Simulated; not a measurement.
# C2H8NSi2 (doublet): relaxing a cheap start

Aim: relax a generated start of C2H8NSi2 (doublet) and see which bonds hold.

The runs use an electronic-structure code, Gaussian basis; UKS PBE0/def2-SVP.

## (1) The system as given

13 atoms, charge 0, spin multiplicity 2.

Atoms are counted from 1 here; the program's logs count them from 0.

Bond lengths: C1–C2 1.325 Å, C1–H6 1.080 Å, C1–H7 1.110 Å, C2–Si3 1.813 Å, C2–H8 1.040 Å, Si3–N4 1.710 Å, Si3–H9 1.440 Å, Si3–H10 1.506 Å, N4–Si5 1.625 Å, N4–H11 1.052 Å, Si5–H12 1.423 Å, Si5–H13 1.450 Å. Angles: C2–C1–H6 120.7°, C2–C1–H7 121.5°, H6–C1–H7 117.1°, C1–C2–Si3 126.7°, C1–C2–H8 119.0°, Si3–C2–H8 114.2°, C2–Si3–N4 111.5°, C2–Si3–H9 110.5°, C2–Si3–H10 109.5°, N4–Si3–H9 108.6°, N4–Si3–H10 105.8°, H9–Si3–H10 110.8°, Si3–N4–Si5 112.0°, Si3–N4–H11 105.8°, Si5–N4–H11 110.4°, N4–Si5–H12 109.5°, N4–Si5–H13 110.6°, H12–Si5–H13 114.9°.

The start is a generated structure. Sticks and bond lists go by distance. 

## (2) Relaxation

Input file in.yaml:

```yaml
crystal:
  periodic: [false, false, false]
  atoms:
    - {symbol: C, position_ang: [-1.886200, -1.431300, 1.204700]}
    - {symbol: C, position_ang: [-1.322900, -1.517700, 0.008400]}
    - {symbol: Si, position_ang: [0.174900, -0.661400, -0.548800]}
    - {symbol: N, position_ang: [0.352900, 0.856400, 0.218900]}
    - {symbol: Si, position_ang: [1.661100, 1.658500, -0.315400]}
    - {symbol: H, position_ang: [-2.812800, -1.943600, 1.415600]}
    - {symbol: H, position_ang: [-1.521200, -0.711300, 1.967000]}
    - {symbol: H, position_ang: [-1.727700, -2.170300, -0.693200]}
    - {symbol: H, position_ang: [0.137400, -0.452800, -1.973400]}
    - {symbol: H, position_ang: [1.387900, -1.463600, -0.156200]}
    - {symbol: H, position_ang: [-0.523400, 1.394500, -0.005100]}
    - {symbol: H, position_ang: [2.838900, 1.003900, 0.142200]}
    - {symbol: H, position_ang: [1.589800, 1.853300, -1.750000]}
basis:
  gaussian: {orbitals: def2-SVP}
magnetization: {spin_polarized: true, initial_magnetization: 1}
hamiltonian: {xc: pbe0}
relax: {f_tol: 0.01, max_steps: 150}
```

Run with:

```
$ dft run in.yaml --threads 1 --pin off --events-out ev --progress --plain --max-ram 24576MiB --backend cuda --devices 0, --max-vram 18GiB
```

The program printed:

```text
Functional definition: PBE0
  name "PBE0"
  cite "Adamo & Barone, J. Chem. Phys. 110, 6158 (1999) doi:10.1063/1.478522"
  cite "Perdew, Burke & Ernzerhof, Phys. Rev. Lett. 77, 3865 (1996) doi:10.1103/PhysRevLett.77.3865"
  parent pbe
  parameter a = 0.25
  parameter kappa = 0.804
  parameter beta = 0.06672455060314922
  exchange = (1 - a)*pbe_x(kappa = kappa, mu = beta*pi^2/3) + a*exact_x
  correlation = pbe_c(beta = beta)
1273 factors; integrals over basis functions are off by at most 5.6e-4 eV
mean field evaluation 1: about -19409.6248 eV, gradient 5.3e1 eV
mean field evaluation 2: about -19268.2587 eV, gradient 1.3e2 eV
mean field evaluation 4: about -19413.6249 eV, gradient 3.5e1 eV
mean field evaluation 8: about -19428.9582 eV, gradient 3.0e-1 eV
mean field evaluation 16: about -19428.9716 eV, gradient 4.1e-3 eV
mean field -19428.97164941 eV, -714.0015386858 hartree, gradient 3.6e-5 eV, S^2 0.751873; 0 other end points of the search recorded, 0 dependent functions left out
the calculation of the forces begins
reference -19428.97168099 eV, -714.0015398463 hartree; 28, 27 occupied and 90, 91 virtual orbitals, 1273 factors
relax step   1: F+E_penalty+E_count = -19428.97164941 eV  Δ(F+E_penalty+E_count) = +0.000e0 eV  max|allowed force component| = 4.454e0 eV/Å  Δτ_max = 0.0000 Å  (35 SCF iters, accepted)
these checks for a lower state are left out or cut short: starts, cluster_reference, orbital_swaps, neighbouring_geometries, increment
1273 factors; integrals over basis functions are off by at most 6.7e-4 eV
mean field -19429.52230032 eV, -714.0217747336 hartree, gradient 1.0e-5 eV, S^2 0.751773; 0 other end points of the search recorded, 0 dependent functions left out
the calculation of the forces begins
reference -19429.52233268 eV, -714.0217759226 hartree; 28, 27 occupied and 90, 91 virtual orbitals, 1273 factors
relax step   2: F+E_penalty+E_count = -19429.52230032 eV  Δ(F+E_penalty+E_count) = -5.507e-1 eV  max|allowed force component| = 1.918e0 eV/Å  Δτ_max = 0.1944 Å  (36 SCF iters, accepted)
these checks for a lower state are left out or cut short: starts, cluster_reference, orbital_swaps, neighbouring_geometries, increment
1273 factors; integrals over basis functions are off by at most 7.0e-4 eV
mean field evaluation 32: about -19429.7210 eV, gradient 2.4e-1 eV
mean field -19429.73830356 eV, -714.0297127061 hartree, gradient 2.0e-5 eV, S^2 0.751738; 0 other end points of the search recorded, 0 dependent functions left out
the calculation of the forces begins
reference -19429.73833586 eV, -714.0297138932 hartree; 28, 27 occupied and 90, 91 virtual orbitals, 1273 factors
relax step   3: F+E_penalty+E_count = -19429.73830356 eV  Δ(F+E_penalty+E_count) = -2.160e-1 eV  max|allowed force component| = 7.994e-1 eV/Å  Δτ_max = 0.2000 Å  (35 SCF iters, accepted)
[... from here on, the SCF cycles and remarks between the steps are left out ...]
relax step   4: F+E_penalty+E_count = -19429.81853812 eV  Δ(F+E_penalty+E_count) = -8.023e-2 eV  max|allowed force component| = 3.239e-1 eV/Å  Δτ_max = 0.1950 Å  (35 SCF iters, accepted)
relax step   5: F+E_penalty+E_count = -19429.86453608 eV  Δ(F+E_penalty+E_count) = -4.600e-2 eV  max|allowed force component| = 1.779e-1 eV/Å  Δτ_max = 0.2000 Å  (36 SCF iters, accepted)
relax step   6: F+E_penalty+E_count = -19429.89746048 eV  Δ(F+E_penalty+E_count) = -3.292e-2 eV  max|allowed force component| = 1.288e-1 eV/Å  Δτ_max = 0.2000 Å  (34 SCF iters, accepted)
relax step   7: F+E_penalty+E_count = -19429.91903158 eV  Δ(F+E_penalty+E_count) = -2.157e-2 eV  max|allowed force component| = 2.336e-1 eV/Å  Δτ_max = 0.1976 Å  (34 SCF iters, accepted)
relax step   8: F+E_penalty+E_count = -19429.92701808 eV  Δ(F+E_penalty+E_count) = -7.987e-3 eV  max|allowed force component| = 3.823e-1 eV/Å  Δτ_max = 0.1953 Å  (34 SCF iters, accepted)
relax step   9: F+E_penalty+E_count = -19429.94636615 eV  Δ(F+E_penalty+E_count) = -1.935e-2 eV  max|allowed force component| = 2.465e-1 eV/Å  Δτ_max = 0.2000 Å  (34 SCF iters, accepted)
relax step  10: F+E_penalty+E_count = -19429.95498786 eV  Δ(F+E_penalty+E_count) = -8.622e-3 eV  max|allowed force component| = 3.012e-1 eV/Å  Δτ_max = 0.1805 Å  (34 SCF iters, accepted)
relax step  11: F+E_penalty+E_count = -19429.96202469 eV  Δ(F+E_penalty+E_count) = -7.037e-3 eV  max|allowed force component| = 2.200e-1 eV/Å  Δτ_max = 0.1085 Å  (33 SCF iters, accepted)
relax step  12: F+E_penalty+E_count = -19429.96960300 eV  Δ(F+E_penalty+E_count) = -7.578e-3 eV  max|allowed force component| = 3.080e-1 eV/Å  Δτ_max = 0.1998 Å  (34 SCF iters, accepted)
relax step  13: F+E_penalty+E_count = -19429.97416782 eV  Δ(F+E_penalty+E_count) = -4.565e-3 eV  max|allowed force component| = 1.212e-1 eV/Å  Δτ_max = 0.0570 Å  (33 SCF iters, accepted)
relax step  14: F+E_penalty+E_count = -19429.97646311 eV  Δ(F+E_penalty+E_count) = -2.295e-3 eV  max|allowed force component| = 6.446e-2 eV/Å  Δτ_max = 0.0552 Å  (34 SCF iters, accepted)
relax step  15: F+E_penalty+E_count = -19429.97716068 eV  Δ(F+E_penalty+E_count) = -6.976e-4 eV  max|allowed force component| = 5.882e-2 eV/Å  Δτ_max = 0.0143 Å  (30 SCF iters, accepted)
relax step  16: F+E_penalty+E_count = -19429.97787831 eV  Δ(F+E_penalty+E_count) = -7.176e-4 eV  max|allowed force component| = 5.144e-2 eV/Å  Δτ_max = 0.0342 Å  (33 SCF iters, accepted)
relax step  17: F+E_penalty+E_count = -19429.97847056 eV  Δ(F+E_penalty+E_count) = -5.922e-4 eV  max|allowed force component| = 6.874e-2 eV/Å  Δτ_max = 0.0561 Å  (33 SCF iters, accepted)
relax step  18: F+E_penalty+E_count = -19429.97886045 eV  Δ(F+E_penalty+E_count) = -3.899e-4 eV  max|allowed force component| = 4.202e-2 eV/Å  Δτ_max = 0.0454 Å  (34 SCF iters, accepted)
relax step  19: F+E_penalty+E_count = -19429.97907166 eV  Δ(F+E_penalty+E_count) = -2.112e-4 eV  max|allowed force component| = 4.293e-2 eV/Å  Δτ_max = 0.0207 Å  (30 SCF iters, accepted)
relax step  20: F+E_penalty+E_count = -19429.97928407 eV  Δ(F+E_penalty+E_count) = -2.124e-4 eV  max|allowed force component| = 3.070e-2 eV/Å  Δτ_max = 0.0090 Å  (29 SCF iters, accepted)
relax step  21: F+E_penalty+E_count = -19429.97943505 eV  Δ(F+E_penalty+E_count) = -1.510e-4 eV  max|allowed force component| = 3.146e-2 eV/Å  Δτ_max = 0.0232 Å  (30 SCF iters, accepted)
relax step  22: F+E_penalty+E_count = -19429.97962280 eV  Δ(F+E_penalty+E_count) = -1.877e-4 eV  max|allowed force component| = 3.051e-2 eV/Å  Δτ_max = 0.0505 Å  (35 SCF iters, accepted)
relax step  23: F+E_penalty+E_count = -19429.97974199 eV  Δ(F+E_penalty+E_count) = -1.192e-4 eV  max|allowed force component| = 2.405e-2 eV/Å  Δτ_max = 0.0432 Å  (34 SCF iters, accepted)
relax step  24: F+E_penalty+E_count = -19429.97982484 eV  Δ(F+E_penalty+E_count) = -8.285e-5 eV  max|allowed force component| = 2.026e-2 eV/Å  Δτ_max = 0.0269 Å  (29 SCF iters, accepted)
relax step  25: F+E_penalty+E_count = -19429.97987566 eV  Δ(F+E_penalty+E_count) = -5.082e-5 eV  max|allowed force component| = 1.008e-2 eV/Å  Δτ_max = 0.0248 Å  (29 SCF iters, accepted)
relax step  26: F+E_penalty+E_count = -19429.97985772 eV  Δ(F+E_penalty+E_count) = +1.794e-5 eV  max|allowed force component| = 1.856e-2 eV/Å  Δτ_max = 0.0184 Å  (29 SCF iters, rejected (line search))
these checks for a lower state are left out or cut short: starts, cluster_reference, orbital_swaps, neighbouring_geometries, increment
1273 factors; integrals over basis functions are off by at most 5.7e-4 eV
mean field evaluation 192: about -19429.9666 eV, gradient 1.4e-1 eV
mean field -19429.97988288 eV, -714.0385905826 hartree, gradient 2.3e-5 eV, S^2 0.751919; 0 other end points of the search recorded, 0 dependent functions left out
the calculation of the forces begins
reference -19429.97991487 eV, -714.0385917582 hartree; 28, 27 occupied and 90, 91 virtual orbitals, 1273 factors
relax step  27: F+E_penalty+E_count = -19429.97988288 eV  Δ(F+E_penalty+E_count) = -7.221e-6 eV  max|allowed force component| = 7.721e-3 eV/Å  Δτ_max = 0.0088 Å  (28 SCF iters, accepted)
1273 factors; integrals over basis functions are off by at most 5.7e-4 eV
mean field -19429.97988288 eV, -714.0385905826 hartree, gradient 2.3e-5 eV, S^2 0.751919; 1 other end points of the search recorded, 0 dependent functions left out
the calculation of the forces begins
reference -19429.97991487 eV, -714.0385917582 hartree; 28, 27 occupied and 90, 91 virtual orbitals, 1273 factors
Total energy: -19429.97991487 eV, -714.0385917582 hartree
Atom 0 at    -1.735713    -1.086988     1.229843 Å, force    -0.007721     0.004549    -0.005126 eV/Å
Atom 1 at    -1.189758    -1.729541     0.191109 Å, force     0.001183    -0.002275     0.001102 eV/Å
Atom 2 at     0.039469    -0.931468    -0.972372 Å, force     0.000132     0.002316     0.000810 eV/Å
Atom 3 at     0.259159     0.770114    -0.631459 Å, force    -0.003374    -0.002977    -0.000977 eV/Å
Atom 4 at     1.469793     1.554581     0.350460 Å, force     0.003457    -0.000483    -0.004498 eV/Å
Atom 5 at    -2.453580    -1.566636     1.904838 Å, force     0.002055    -0.000282     0.000854 eV/Å
Atom 6 at    -1.483436    -0.042860     1.450394 Å, force     0.003405    -0.003454     0.002560 eV/Å
Atom 7 at    -1.479017    -2.775312     0.015680 Å, force     0.001726     0.000573     0.001298 eV/Å
Atom 8 at    -0.448174    -1.092724    -2.378757 Å, force     0.000131     0.000102    -0.000232 eV/Å
Atom 9 at     1.375708    -1.587727    -0.846055 Å, force    -0.000261    -0.000001     0.000107 eV/Å
Atom 10 at    -0.504956     1.372312    -0.931395 Å, force    -0.000201     0.000973    -0.000222 eV/Å
Atom 11 at     2.665056     0.652124     0.392180 Å, force     0.000874    -0.002697     0.002881 eV/Å
Atom 12 at     1.834148     2.878726    -0.259766 Å, force    -0.001405     0.003656     0.001443 eV/Å
Dipole moment:    -0.264913     0.009852    -0.002465 e Å
```

It took 82 s on 1 × NVIDIA H100 80GB HBM3 with 1 thread of AMD EPYC 7R13 (Zen 3), shared host; peak host memory 3.7 GiB.

Step by step:

```tsv
step	energy from step 1 (eV)	largest force component (eV/Å)
1	0.0000	4.4541
2	-0.5507	1.9182
3	-0.7667	0.7994
4	-0.8469	0.3239
5	-0.8929	0.1779
6	-0.9258	0.1288
7	-0.9474	0.2336
8	-0.9554	0.3823
9	-0.9747	0.2465
10	-0.9833	0.3012
11	-0.9904	0.2200
12	-0.9980	0.3080
13	-1.0025	0.1212
14	-1.0048	0.0645
15	-1.0055	0.0588
16	-1.0062	0.0514
17	-1.0068	0.0687
18	-1.0072	0.0420
19	-1.0074	0.0429
20	-1.0076	0.0307
21	-1.0078	0.0315
22	-1.0080	0.0305
23	-1.0081	0.0240
24	-1.0082	0.0203
25	-1.0082	0.0101
26	-1.0082	0.0186
27	-1.0082	0.0077
```

Bond lengths before and after, largest changes first:

```tsv
bond	before (Å)	after (Å)	change (Å)
N4–Si5	1.625	1.745	+0.120
Si5–H12	1.423	1.498	+0.075
C2–H8	1.040	1.099	+0.059
C2–Si3	1.813	1.871	+0.058
Si3–H9	1.440	1.497	+0.057
Si5–H13	1.450	1.503	+0.053
Si3–N4	1.710	1.749	+0.039
N4–H11	1.052	1.018	-0.034
```

Mulliken charges at the end point, from the report:

C1 -0.07; C2 -0.30; Si3 0.58; N4 -0.56; Si5 0.30; H6 0.06; H7 0.05; H8 0.06; H9 -0.09; H10 -0.08; H11 0.17; H12 -0.07; H13 -0.07

At the end: Bond lengths: C1–C2 1.338 Å, C1–H6 1.096 Å, C1–H7 1.097 Å, C2–Si3 1.871 Å, C2–H8 1.099 Å, Si3–N4 1.749 Å, Si3–H9 1.497 Å, Si3–H10 1.494 Å, N4–Si5 1.745 Å, N4–H11 1.018 Å, Si5–H12 1.498 Å, Si5–H13 1.503 Å. Angles: C2–C1–H6 122.4°, C2–C1–H7 121.3°, H6–C1–H7 116.3°, C1–C2–Si3 123.1°, C1–C2–H8 118.3°, Si3–C2–H8 118.6°, C2–Si3–N4 112.1°, C2–Si3–H9 108.9°, C2–Si3–H10 110.3°, N4–Si3–H9 109.2°, N4–Si3–H10 107.4°, H9–Si3–H10 108.9°, Si3–N4–Si5 129.4°, Si3–N4–H11 115.1°, Si5–N4–H11 114.9°, N4–Si5–H12 107.4°, N4–Si5–H13 109.6°, H12–Si5–H13 110.4°.

## (3) Summary of results

| quantity | value |
| --- | --- |
| steps | 27 |
| energy gained | 1.008 eV |
| shift from the start (rms) | 0.862 Å |
| total energy | -19429.9799 eV |
| dipole moment | 1.27 D |
| ⟨S²⟩ | 0.752 |

**Reading.** The bonds of the start are those of the end. N4–Si5 went from 1.625 to 1.745 Å. No vibrations were run, so this is a stationary point, not a proven minimum, and this spin need not be the ground state's.
